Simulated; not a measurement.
# Ti3WC4: symmetry broken, then relaxed, part 3 of 4

This session takes Ti3WC4 and sets out to relax the cell and break the symmetry and see whether a relaxation comes back.

DFT PBEsol, scalar-relativistic, plane waves, PAW. The steps go on from the part before.

## (4) The relaxation

Contents of input.yaml:

```yaml
crystal:
  lattice:
    - [1.5190015096, 0.8769959305, 9.9743961817]
    - [-1.5190015096, 0.8769959305, 9.9743961817]
    - [0.0, -1.753991861, 9.9743961817]
  atoms:
    - { symbol: Ti, position: [0.7509366579, 0.7509366579, 0.7509366579] }
    - { symbol: Ti, position: [0.5, 0.5, 0.5] }
    - { symbol: Ti, position: [0.2490633421, 0.2490633421, 0.2490633421] }
    - { symbol: W, position: [0.0, 0.0, 0.0] }
    - { symbol: C, position: [0.8749824601, 0.8749824601, 0.8749824601] }
    - { symbol: C, position: [0.624861711, 0.624861711, 0.624861711] }
    - { symbol: C, position: [0.375138289, 0.375138289, 0.375138289] }
    - { symbol: C, position: [0.1250175399, 0.1250175399, 0.1250175399] }
basis:
  ecutwfc: 420
kpoints:
  mp_grid: { grid: [12, 12, 12] }
hamiltonian:
  xc: pbesol
scf:
  occupations: { method: gaussian, width: 0.1 }
output:
  forces: true
  stress: true
  eigenvalues: true
relax:
  adjacent_minimum: "off"
  f_tol: 0.005
  max_steps: 80
  cell: { stress_tol: 0.05 }
```

Run with:

```bash
dft run input.yaml --threads 2 --pin off --max-ram 5120MiB --backend cpu --events-out ev --progress --plain --runs-dir out
```

The program printed:

```text
Warning: RAYON_NUM_THREADS=2 ignored (pool sized by the plan → 2); use --threads N
basis.fft_grid_basis auto: the FFT boxes are laid along the combinations [[1, 0, -1], [0, 1, -1], [0, 0, 1]] of the cell's own vectors, 3.038, 3.038 and 10.127 Å long. The dense box has 24×24×72 points. Along the cell's own vectors, as sized, it would have 72×72×72, 9.00 times as many. Of the 12 symmetry operations that the crystal satisfies within crystal.symmetry.tolerance (time reversal apart; of a slab, those that keep its plane) the dense box along the cell's own vectors carries 12, and the one as laid loses 8 of those. basis.fft_grid_basis: typed keeps the cell's own vectors: state it where this run's energies or levels are differenced outside the engine with another run's, or held beside a run that keeps those vectors.
[... 8 set-up lines as earlier in the session ...]
Crystal: 8 atoms, lattice volume = 79.725 Å³
Basis set: ecut = 420 eV, 1539 PW (Γ), FFT grids on a1−a3, a2−a3, a3, exchange–correlation on 48×48×144 points (8 copies of the dense FFT grid, shifted against one another)
Bands: 41, of which v1, the nominal top of the filled ones, is band 33 counted from 1 (32 counted from 0)
[... 2 set-up lines as earlier in the session ...]
k-points: 189 of 1728
[... 13 set-up lines as earlier in the session ...]
SCF iter   1: F=—  HF=-18670.839347 eV  |F-HF|=—  |Δ(HF+E_count)|=         —  Δρ=1.10e-2  dr2=5.56e-1  ethr=1.77e-3  ⟨swp⟩=4.0  Hψ=29503  notcnv=0
preconditioner: auto → Kerker (q_TF=auto, 2.644 Å⁻¹)  [metal: Δε(μ)=0.017 eV  Ē_g=7.282 eV  σ=0.100 eV  W_gap=0.10  n_scr=32 (ndim 8)  ℏωp=24.2 eV  f_vac=0.000  D(μ)=2.09/eV (n_scr^D=6)]
SCF iter   2: F=—  HF=-18670.808906 eV  |F-HF|=—  |Δ(HF+E_count)|=   3.04e-2  Δρ=5.58e-3  dr2=2.45e-1  ethr=8.43e-4  ⟨swp⟩=1.2  Hψ=9311  notcnv=0  defer=36
SCF iter   3: F=—  HF=-18670.790862 eV  |F-HF|=—  |Δ(HF+E_count)|=   1.80e-2  Δρ=1.29e-3  dr2=1.83e-2  ethr=3.71e-4  ⟨swp⟩=2.0  Hψ=8502  notcnv=0  defer=36
SCF iter   4: F=—  HF=-18670.789409 eV  |F-HF|=—  |Δ(HF+E_count)|=   1.45e-3  Δρ=5.32e-4  dr2=5.61e-4  ethr=2.78e-5  ⟨swp⟩=1.7  Hψ=7710  notcnv=0  defer=36
SCF iter   5: F=—  HF=-18670.789320 eV  |F-HF|=—  |Δ(HF+E_count)|=   8.95e-5  Δρ=1.85e-4  dr2=3.53e-5  ethr=8.49e-7  ⟨swp⟩=2.0  Hψ=9783  notcnv=0  defer=36
SCF iter   6: F=—  HF=-18670.789276 eV  |F-HF|=—  |Δ(HF+E_count)|=   4.35e-5  Δρ=4.51e-5  dr2=2.69e-6  ethr=5.35e-8  ⟨swp⟩=2.0  Hψ=10623  notcnv=0  defer=358
SCF iter   7: F=-18670.789276 eV  HF=-18670.789276 eV  |F-HF|=4.96e-8  |Δ(HF+E_count)|=   3.83e-7  Δρ=8.46e-6  dr2=8.65e-8  ethr=1.52e-10  ⟨swp⟩=8.9  Hψ=34257  notcnv=0
SCF 1 converged in 7 iterations: F = -18670.789276 eV  dr2 = 8.65e-8
relax step   1: F+E_penalty+E_count = -18670.78927579 eV  Δ(F+E_penalty+E_count) = +0.000e0 eV  max|allowed force component| = 1.176e-1 eV/Å  Δτ_max = 0.0000 Å  P = -0.108 GPa  Ω = 79.725 Å³  (7 SCF iters, dr2 threshold 1.00e-7 eV, accepted)
Crystal: 8 atoms, lattice volume = 79.690 Å³
[... 2 set-up lines as earlier in the session ...]
iter 1 solved again at ethr=8.51e-6 eV; its pass at ethr=3.10e-3 eV (dr2=5.62e-3 eV) is discarded
SCF iter   1: F=—  HF=-18670.790470 eV  |F-HF|=—  |Δ(HF+E_count)|=         —  Δρ=9.21e-4  dr2=5.40e-3  ethr=8.51e-6  ⟨swp⟩=1.0  Hψ=30324  notcnv=0
preconditioner: auto → Kerker (q_TF=auto, 2.644 Å⁻¹)  [metal: Δε(μ)=0.026 eV  Ē_g=7.304 eV  σ=0.100 eV  W_gap=0.15  n_scr=32 (ndim 8)  ℏωp=24.3 eV  f_vac=0.000  D(μ)=2.20/eV (n_scr^D=6)]
SCF iter   2: F=—  HF=-18670.790253 eV  |F-HF|=—  |Δ(HF+E_count)|=   2.17e-4  Δρ=5.09e-4  dr2=2.40e-3  ethr=8.18e-6  ⟨swp⟩=1.0  Hψ=7749  notcnv=0
SCF iter   3: F=—  HF=-18670.790093 eV  |F-HF|=—  |Δ(HF+E_count)|=   1.60e-4  Δρ=1.26e-4  dr2=8.48e-5  ethr=3.64e-6  ⟨swp⟩=1.4  Hψ=7924  notcnv=0
SCF iter   4: F=—  HF=-18670.790031 eV  |F-HF|=—  |Δ(HF+E_count)|=   6.23e-5  Δρ=4.90e-5  dr2=4.38e-6  ethr=1.28e-7  ⟨swp⟩=2.1  Hψ=9649  notcnv=0
iter 5 did not close the SCF: its close was put off for the readings that it lacked (scf_convergence_deferred on its scf_iter line)
SCF iter   5: F=-18670.790030 eV  HF=-18670.790030 eV  |F-HF|=1.71e-7  |Δ(HF+E_count)|=   6.68e-7  Δρ=1.41e-5  dr2=2.50e-7  ethr=6.63e-9  ⟨swp⟩=2.0  Hψ=10900  notcnv=0
SCF iter   6: F=-18670.790030 eV  HF=-18670.790030 eV  |F-HF|=1.03e-8  |Δ(HF+E_count)|=   3.99e-8  Δρ=4.30e-6  dr2=1.57e-8  ethr=3.79e-10  ⟨swp⟩=3.1  Hψ=27191  notcnv=0
SCF 2 converged in 6 iterations: F = -18670.790030 eV  dr2 = 1.57e-8
relax step   2: F+E_penalty+E_count = -18670.79003017 eV  Δ(F+E_penalty+E_count) = -7.544e-4 eV  max|allowed force component| = 4.819e-2 eV/Å  Δτ_max = 0.0049 Å  P = +0.029 GPa  Ω = 79.690 Å³  energy of the carried Pulay correction = +6.354e-5 eV  (6 SCF iters, dr2 threshold 8.00e-7 eV, accepted)
Crystal: 8 atoms, lattice volume = 79.663 Å³
iter 1 solved again at ethr=1.47e-6 eV; its pass at ethr=3.10e-3 eV (dr2=9.68e-4 eV) is discarded
SCF iter   1: F=—  HF=-18670.790443 eV  |F-HF|=—  |Δ(HF+E_count)|=         —  Δρ=4.77e-4  dr2=9.15e-4  ethr=1.47e-6  ⟨swp⟩=1.2  Hψ=30356  notcnv=0
preconditioner: auto → Kerker (q_TF=auto, 2.644 Å⁻¹)  [metal: Δε(μ)=0.020 eV  Ē_g=7.305 eV  σ=0.100 eV  W_gap=0.11  n_scr=32 (ndim 8)  ℏωp=24.3 eV  f_vac=0.000  D(μ)=2.22/eV (n_scr^D=6)]
SCF iter   2: F=—  HF=-18670.790395 eV  |F-HF|=—  |Δ(HF+E_count)|=   4.76e-5  Δρ=2.61e-4  dr2=3.99e-4  ethr=1.39e-6  ⟨swp⟩=1.0  Hψ=7750  notcnv=0
SCF iter   3: F=—  HF=-18670.790357 eV  |F-HF|=—  |Δ(HF+E_count)|=   3.78e-5  Δρ=5.87e-5  dr2=1.80e-5  ethr=6.05e-7  ⟨swp⟩=1.4  Hψ=7928  notcnv=0
SCF iter   4: F=—  HF=-18670.790301 eV  |F-HF|=—  |Δ(HF+E_count)|=   5.63e-5  Δρ=2.43e-5  dr2=1.82e-6  ethr=2.73e-8  ⟨swp⟩=2.2  Hψ=9904  notcnv=0
iter 5 did not close the SCF: its close was put off for the readings that it lacked (scf_convergence_deferred on its scf_iter line)
SCF iter   5: F=-18670.790301 eV  HF=-18670.790301 eV  |F-HF|=6.13e-8  |Δ(HF+E_count)|=   2.03e-7  Δρ=7.45e-6  dr2=7.99e-8  ethr=2.76e-9  ⟨swp⟩=2.2  Hψ=9696  notcnv=0
SCF iter   6: F=-18670.790301 eV  HF=-18670.790301 eV  |F-HF|=2.86e-9  |Δ(HF+E_count)|=   1.33e-8  Δρ=2.10e-6  dr2=4.52e-9  ethr=1.21e-10  ⟨swp⟩=2.6  Hψ=25607  notcnv=0
SCF 3 converged in 6 iterations: F = -18670.790301 eV  dr2 = 4.52e-9
relax step   3: F+E_penalty+E_count = -18670.79030062 eV  Δ(F+E_penalty+E_count) = -2.704e-4 eV  max|allowed force component| = 1.478e-2 eV/Å  Δτ_max = 0.0018 Å  P = +0.095 GPa  Ω = 79.663 Å³  energy of the carried Pulay correction = +1.112e-4 eV  (6 SCF iters, dr2 threshold 1.45e-7 eV, accepted)
Crystal: 8 atoms, lattice volume = 79.687 Å³
iter 1 solved again at ethr=6.06e-8 eV; its pass at ethr=3.10e-3 eV (dr2=4.00e-5 eV) is discarded
SCF iter   1: F=—  HF=-18670.790326 eV  |F-HF|=—  |Δ(HF+E_count)|=         —  Δρ=1.37e-4  dr2=3.89e-5  ethr=6.06e-8  ⟨swp⟩=2.0  Hψ=36350  notcnv=0
preconditioner: auto → Kerker (q_TF=auto, 2.644 Å⁻¹)  [metal: Δε(μ)=0.017 eV  Ē_g=7.303 eV  σ=0.100 eV  W_gap=0.10  n_scr=32 (ndim 8)  ℏωp=24.3 eV  f_vac=0.000  D(μ)=2.22/eV (n_scr^D=6)]
SCF iter   2: F=—  HF=-18670.790276 eV  |F-HF|=—  |Δ(HF+E_count)|=   4.99e-5  Δρ=6.47e-5  dr2=1.44e-5  ethr=5.90e-8  ⟨swp⟩=1.2  Hψ=7779  notcnv=0
SCF iter   3: F=—  HF=-18670.790275 eV  |F-HF|=—  |Δ(HF+E_count)|=   1.68e-6  Δρ=2.04e-5  dr2=2.25e-6  ethr=2.18e-8  ⟨swp⟩=1.1  Hψ=7777  notcnv=0
SCF iter   4: F=—  HF=-18670.790274 eV  |F-HF|=—  |Δ(HF+E_count)|=   2.42e-7  Δρ=8.55e-6  dr2=2.63e-7  ethr=3.41e-9  ⟨swp⟩=2.0  Hψ=8729  notcnv=0
iter 5 did not close the SCF: its close was put off for the readings that it lacked (scf_convergence_deferred on its scf_iter line)
SCF iter   5: F=-18670.790274 eV  HF=-18670.790274 eV  |F-HF|=5.27e-9  |Δ(HF+E_count)|=   3.30e-8  Δρ=2.82e-6  dr2=7.19e-9  ethr=3.98e-10  ⟨swp⟩=2.1  Hψ=9758  notcnv=0
SCF iter   6: F=-18670.790274 eV  HF=-18670.790274 eV  |F-HF|=6.08e-10  |Δ(HF+E_count)|=   2.11e-9  Δρ=5.59e-7  dr2=7.11e-10  ethr=1.09e-11  ⟨swp⟩=2.1  Hψ=23650  notcnv=0
SCF 4 converged in 6 iterations: F = -18670.790274 eV  dr2 = 7.11e-10
relax step   4: F+E_penalty+E_count = -18670.79027429 eV  Δ(F+E_penalty+E_count) = +2.632e-5 eV  max|allowed force component| = 2.950e-3 eV/Å  Δτ_max = 0.0008 Å  P = -0.013 GPa  Ω = 79.687 Å³  energy of the carried Pulay correction = +6.890e-5 eV  (6 SCF iters, dr2 threshold 4.62e-8 eV, accepted)
Crystal: 8 atoms, lattice volume = 79.688 Å³
iter 1 solved again at ethr=7.70e-9 eV; its pass at ethr=3.10e-3 eV (dr2=5.08e-6 eV) is discarded
SCF iter   1: F=—  HF=-18670.790326 eV  |F-HF|=—  |Δ(HF+E_count)|=         —  Δρ=3.82e-5  dr2=4.98e-6  ethr=7.70e-9  ⟨swp⟩=2.0  Hψ=36325  notcnv=0
preconditioner: auto → Kerker (q_TF=auto, 2.644 Å⁻¹)  [metal: Δε(μ)=0.019 eV  Ē_g=7.303 eV  σ=0.100 eV  W_gap=0.11  n_scr=32 (ndim 8)  ℏωp=24.3 eV  f_vac=0.000  D(μ)=2.22/eV (n_scr^D=6)]
SCF iter   2: F=—  HF=-18670.790280 eV  |F-HF|=—  |Δ(HF+E_count)|=   4.66e-5  Δρ=2.14e-5  dr2=1.94e-6  ethr=7.54e-9  ⟨swp⟩=1.0  Hψ=7749  notcnv=0
SCF iter   3: F=—  HF=-18670.790280 eV  |F-HF|=—  |Δ(HF+E_count)|=   1.79e-7  Δρ=3.42e-6  dr2=6.57e-8  ethr=2.94e-9  ⟨swp⟩=1.2  Hψ=7802  notcnv=0
iter 4 did not close the SCF: its close was put off for the readings that it lacked (scf_convergence_deferred on its scf_iter line)
SCF iter   4: F=-18670.790280 eV  HF=-18670.790280 eV  |F-HF|=8.61e-9  |Δ(HF+E_count)|=   8.11e-9  Δρ=1.59e-6  dr2=9.37e-9  ethr=9.96e-11  ⟨swp⟩=1.5  Hψ=7926  notcnv=0
iter 5 did not close the SCF: its close was put off for the readings that it lacked (scf_convergence_deferred on its scf_iter line)
SCF iter   5: F=-18670.790280 eV  HF=-18670.790280 eV  |F-HF|=4.00e-10  |Δ(HF+E_count)|=   1.17e-9  Δρ=7.74e-7  dr2=5.68e-10  ethr=1.42e-11  ⟨swp⟩=2.0  Hψ=10143  notcnv=0
SCF iter   6: F=-18670.790280 eV  HF=-18670.790280 eV  |F-HF|=5.46e-11  |Δ(HF+E_count)|=  1.31e-10  Δρ=1.90e-7  dr2=7.44e-11  ethr=1.00e-12  ⟨swp⟩=1.8  Hψ=20766  notcnv=0
SCF 5 converged in 6 iterations: F = -18670.790280 eV  dr2 = 7.44e-11
relax step   5: F+E_penalty+E_count = -18670.79027956 eV  Δ(F+E_penalty+E_count) = -5.263e-6 eV  max|allowed force component| = 1.320e-3 eV/Å  Δτ_max = 0.0002 Å  P = -0.013 GPa  Ω = 79.688 Å³  energy of the carried Pulay correction = +6.685e-5 eV  (6 SCF iters, dr2 threshold 1.19e-8 eV, accepted)
[... 1 set-up line as earlier in the session ...]
iter 1 solved again at ethr=2.47e-8 eV; its pass at ethr=3.10e-3 eV (dr2=1.63e-5 eV) is discarded
SCF iter   1: F=—  HF=-18670.790258 eV  |F-HF|=—  |Δ(HF+E_count)|=         —  Δρ=2.44e-6  dr2=9.03e-10  ethr=2.47e-8  ⟨swp⟩=3.6  Hψ=51717  notcnv=0
eigensolver tolerance schedule: the retry pair's looser diagonalisation over-reported the residual by 18059.47 of it (diagonalisation noise at 0.17 of the residual, at the tolerance the schedule requests for it); recorded, not acted on — ethr = c·dr2/N_el stays at c = 1.0e-1
SCF iter   2: F=—  HF=-18670.790211 eV  |F-HF|=—  |Δ(HF+E_count)|=   4.71e-5  Δρ=1.31e-6  dr2=2.72e-10  ethr=1.37e-12  ⟨swp⟩=3.9  Hψ=18271  notcnv=0
iter 3 did not close the SCF: its close was put off for the readings that it lacked (scf_convergence_deferred on its scf_iter line)
SCF iter   3: F=-18670.790211 eV  HF=-18670.790211 eV  |F-HF|=2.91e-11  |Δ(HF+E_count)|=  2.18e-10  Δρ=2.26e-7  dr2=3.58e-11  ethr=1.00e-12  ⟨swp⟩=2.1  Hψ=9945  notcnv=0
iter 4 did not close the SCF: its close was put off for the readings that it lacked (scf_convergence_deferred on its scf_iter line)
SCF iter   4: F=-18670.790211 eV  HF=-18670.790211 eV  |F-HF|=1.82e-11  |Δ(HF+E_count)|=  7.28e-12  Δρ=7.57e-8  dr2=1.04e-11  ethr=1.00e-12  ⟨swp⟩=1.0  Hψ=7749  notcnv=0
iter 5 did not close the SCF: its close was put off for the readings that it lacked (scf_convergence_deferred on its scf_iter line)
SCF iter   5: F=-18670.790211 eV  HF=-18670.790211 eV  |F-HF|=1.09e-11  |Δ(HF+E_count)|=    0.00e0  Δρ=3.61e-8  dr2=2.95e-12  ethr=1.00e-12  ⟨swp⟩=1.0  Hψ=7749  notcnv=0
iter 6 did not close the SCF: its close was put off for the readings that it lacked (scf_convergence_deferred on its scf_iter line)
SCF iter   6: F=-18670.790211 eV  HF=-18670.790211 eV  |F-HF|=7.28e-12  |Δ(HF+E_count)|=  7.28e-12  Δρ=1.25e-8  dr2=1.97e-13  ethr=1.00e-12  ⟨swp⟩=1.0  Hψ=7749  notcnv=0
SCF iter   7: F=-18670.790211 eV  HF=-18670.790211 eV  |F-HF|=3.64e-12  |Δ(HF+E_count)|=  3.64e-12  Δρ=2.70e-9  dr2=1.05e-14  ethr=1.00e-12  ⟨swp⟩=2.0  Hψ=17715  notcnv=0
SCF 6 converged in 7 iterations: F = -18670.790211 eV  dr2 = 1.05e-14
relax step   6: F+E_penalty+E_count = -18670.79021105 eV  Δ(F+E_penalty+E_count) = +6.851e-5 eV  max|allowed force component| = 1.324e-3 eV/Å  Δτ_max = 0.0000 Å  P = -0.014 GPa  Ω = 79.688 Å³  stress off target by 1.54e-2 GPa  SCF on the basis re-selected at this cell (its energy is not comparable with the rows above)  (7 SCF iters)
basis re-selected at this cell: Δ(F+E_penalty+E_count) = +6.851e-5 eV, ΔP = -0.001 GPa vs the last step (what re-selecting the basis moved, of the pressure what is left beyond the Pulay correction that the steps carried, after the strain that the cell walked since its last selection, with what the two solves' SCF thresholds leave and, on support functions, any second-order correction that the steps lacked; it is no measure of the basis error at this ecutwfc). This SCF's stress stands 1.54e-2 GPa from its target on what of the cell is left free (relax.cell.stress_tol is 5.00e-2 GPa) and its largest allowed force component is 1.32e-3 eV/Å (relax.f_tol is 5.00e-3 eV/Å): within both
SCF converged after 7 iterations
Free energy (F): -18670.790211 eV
Harris-Foulkes:  -18670.790211 eV  (|F-HF|=3.64e-12)
Internal energy: -18670.779127 eV  (E = F + TS)
E sigma→0 (E₀):  -18670.784669 eV
Entropy (-TS):   -0.011084 eV (-1.385 meV/atom)
Fermi energy:    17.221611 eV
--- Per-component energies (eV) ---
  E_band       = -370.475751
  E_kinetic    = 1632.971308
  E_local      = -2945.147587  (includes V_loc(G=0)·N_el)
  E_nonlocal   = 128.653811
  E_hartree    = 1162.212611
  E_xc         = -755.025942
  E_vxc        = -852.324667  (∫ρ·V_xc dr)
  E_paw        = -11880.174384  (= ΣΔE_a)
  E_vpaw       = -659.054200  (= ΣTr[D̂ρ^β])
  E_aug_tail   = 0.000359  (compensation charges beyond the density's cutoff)
  E_ewald      = -6014.993651
  E_core_change = 0.724347  (= ΣΔE_core)
  E_smearing   = -0.011084  (= −TS)
  E_closure    = -0.000000  (closes the sum)
  Σ components = -18670.790211   (vs F -18670.790211, Δ=0.00e0)
--- Forces (eV/Å), atoms counted from 1 ---
  atom   1  Ti    -0.00000000    -0.00000000     0.00132446
  atom   2  Ti     0.00000000     0.00000000     0.00000000
  atom   3  Ti     0.00000000     0.00000000    -0.00132446
  atom   4  W      0.00000000     0.00000000     0.00000000
  atom   5  C     -0.00000000     0.00000000     0.00025182
  atom   6  C      0.00000000     0.00000000    -0.00033355
  atom   7  C     -0.00000000    -0.00000000     0.00033355
  atom   8  C      0.00000000    -0.00000000    -0.00025182
  max |Σ_I F_I| component: 1.73e-18 eV/Å
--- Stress (GPa, compression-positive) ---
       -0.013900       0.000000      -0.000000
        0.000000      -0.013900       0.000000
       -0.000000       0.000000      -0.015436
  P = ⅓ Tr σ = -0.0144 GPa (-0.144 kbar)
--- Band table (eV; the first three rows and the last of 189) ---
  k-point 0: bands = ["-57.7708", "-39.5813", "-39.5786", "-39.2610", "-22.0639", "-21.8576", "-21.8576", "-16.1406", "-16.0635", "-15.7632", "-15.7632", "-15.7622", "-15.7622", "-15.6236", "-15.4506", "-15.4506", "2.8462", "5.2020", "5.2258", "7.5822", "9.6543", "12.0951", "12.0951", "13.0077", "13.5115", "14.5198", "14.5198", "14.6856", "14.6856", "16.2349", "16.2349", "16.8289", "17.7516", "17.9455", "17.9455", "17.9673", "17.9673", "18.3091", "18.3091", "18.3889", "18.3889"]
  k-point 1: bands = ["-57.7686", "-39.5774", "-39.5749", "-39.2574", "-22.0572", "-21.8963", "-21.8664", "-16.1317", "-16.0589", "-15.7951", "-15.7921", "-15.7701", "-15.7685", "-15.6187", "-15.4778", "-15.4566", "3.0143", "5.2395", "5.3724", "7.4906", "9.8228", "11.9410", "12.1963", "12.9904", "13.4603", "14.3291", "14.3710", "14.5157", "14.8148", "15.8871", "16.1213", "16.5403", "16.9831", "17.4036", "17.6164", "18.0099", "18.1815", "18.5071", "18.6051", "19.2646", "19.2742"]
  k-point 2: bands = ["-57.7624", "-39.5667", "-39.5646", "-39.2477", "-22.0391", "-22.0008", "-21.8904", "-16.1072", "-16.0473", "-15.8787", "-15.8705", "-15.7887", "-15.7858", "-15.6108", "-15.5504", "-15.4727", "3.4896", "5.3640", "5.7374", "7.2830", "10.2954", "11.5823", "12.4356", "12.8281", "13.2164", "13.7769", "14.1275", "14.5442", "15.0070", "15.0167", "15.4705", "15.7603", "16.7272", "17.3123", "17.3610", "18.2229", "18.6527", "18.8455", "18.9317", "19.4440", "19.6660"]
  k-point 188: bands = ["-57.7708", "-39.5814", "-39.5784", "-39.2610", "-22.0639", "-21.8576", "-21.8576", "-16.1512", "-16.0505", "-15.7633", "-15.7633", "-15.7620", "-15.7620", "-15.6260", "-15.4506", "-15.4506", "2.8843", "4.6017", "6.4024", "6.6984", "10.3966", "11.6994", "12.1096", "12.1096", "14.0613", "14.0613", "15.1186", "15.6996", "15.7433", "15.7433", "16.0941", "16.0941", "16.5238", "16.5238", "17.7850", "17.7850", "18.2916", "18.7217", "18.9011", "18.9011", "19.3876"]
--- Relaxed structure (5 steps of the walk, 5 accepted, 1 SCFs on fresh bases) ---
  F+E_penalty+E_count = -18670.79021105 eV   max|allowed force component| = 1.324e-3 eV/Å   (the final SCF, on the basis selected at the relaxed cell)
  cell:  # Å, volume = 79.6879 Å³
    - [1.5189925495797916, 0.8769907573969294, 9.969897118106207]
    - [-1.5189925495797916, 0.8769907573969294, 9.969897118106207]
    - [-1.305912612816278e-33, -1.7539815147938589, 9.969897118106207]
  atoms:
    - { symbol: Ti, position: [0.750713064003174, 0.750713064003174, 0.750713064003174] }
    - { symbol: Ti, position: [0.4999999999999999, 0.4999999999999999, 0.4999999999999999] }
    - { symbol: Ti, position: [0.24928693599682591, 0.24928693599682591, 0.24928693599682591] }
    - { symbol: W, position: [1.1322763227290015e-21, 1.1322763227290028e-21, 1.1322763227289586e-21] }
    - { symbol: C, position: [0.8749693556177102, 0.8749693556177102, 0.8749693556177102] }
    - { symbol: C, position: [0.6247897500194434, 0.6247897500194434, 0.6247897500194434] }
    - { symbol: C, position: [0.3752102499805568, 0.3752102499805568, 0.3752102499805568] }
    - { symbol: C, position: [0.12503064438228978, 0.12503064438228978, 0.12503064438228978] }
```

Wall time 1.8 min (2 threads of Arm Neoverse V1, shared host); peak memory 0.74 GiB.

Step by step:

| step | E - E(step 1) (eV/cell) | largest force component (eV/Å) | pressure (GPa) | volume (Å³) |
| --- | --- | --- | --- | --- |
| 1 | 0.0000 | 0.1176 | -0.11 | 79.72 |
| 2 | -0.0008 | 0.0482 | 0.03 | 79.69 |
| 3 | -0.0010 | 0.0148 | 0.10 | 79.66 |
| 4 | -0.0010 | 0.0029 | -0.01 | 79.69 |
| 5 | -0.0010 | 0.0013 | -0.01 | 79.69 |
| 6 | -0.0009 | 0.0013 | -0.01 | 79.69 |

Step 1 is the start. Step 6 repeats the geometry before it on a plane-wave basis chosen anew for that cell, so its energy need not be comparable with the rows above.

Lengths and angles in the start's conventional setting:

|  | before | after | change |
| --- | --- | --- | --- |
| a (Å) | 3.038 | 3.038 | 0.0 % |
| b (Å) | 3.038 | 3.038 | 0.0 % |
| c (Å) | 29.923 | 29.910 | 0.0 % |
| volume (Å³/atom) | 9.97 | 9.96 | 0.0 % |
| shortest distance (Å) | 2.136 | 2.140 | +0.2 % |
| space group (0.01 Å) | R-3m | R-3m | same |

Forces and stress were held to the start's 12 operations: a distortion of lower symmetry was not tested.

## (5) Variant: scf.algorithm direct_min

Changes to input.yaml since step 4:

```diff
@@ -22,6 +22,7 @@
   occupations: { method: gaussian, width: 0.1 }
+  algorithm: direct_min
 output:
   forces: true
+  eigenvalues: true
   stress: true
-  eigenvalues: true
 relax:
```

Run with:

```bash
dft run input.yaml --threads 2 --pin off --max-ram 5120MiB --backend cpu --events-out ev --progress --plain --runs-dir out
```

The program printed (excerpt; [...] marks lines left out):

```text
Warning: RAYON_NUM_THREADS=2 ignored (pool sized by the plan → 2); use --threads N
[...]
[... 5 set-up lines as earlier in the session ...]
[...]
Crystal: 8 atoms, lattice volume = 79.725 Å³
[...]
    - { symbol: Ti, position: [0.24928688530157353, 0.24928688530157353, 0.24928688530157353] }
    - { symbol: W, position: [1.1322763227289882e-20, 1.1322763227289873e-20, 1.1322763227289861e-20] }
    - { symbol: C, position: [0.8749693571312818, 0.8749693571312818, 0.8749693571312818] }
    - { symbol: C, position: [0.6247897966208024, 0.6247897966208024, 0.6247897966208024] }
    - { symbol: C, position: [0.37521020337919786, 0.37521020337919786, 0.37521020337919786] }
    - { symbol: C, position: [0.12503064286871826, 0.12503064286871826, 0.12503064286871826] }
```

It took 6.4 min on 2 threads of Arm Neoverse V1, shared host; peak memory 1.7 GiB.

| run | ending | energy change | pressure (GPa) | gap (eV) | force (eV/Å) | cycles | time |
| --- | --- | --- | --- | --- | --- | --- | --- |
| step 4 | converged | 0 | 0.0 | 0.00 | 0.00 | - | 1.8 min |
| variant | converged | 0.0 meV/atom | 0.0 | 0.00 | 0.00 | - | 6.4 min |

Same state: the changed solver leaves the energy within 0.5 meV/atom. Cost: 6.4 min against 1.8 min.

(Part 3 of 4 ends here.)
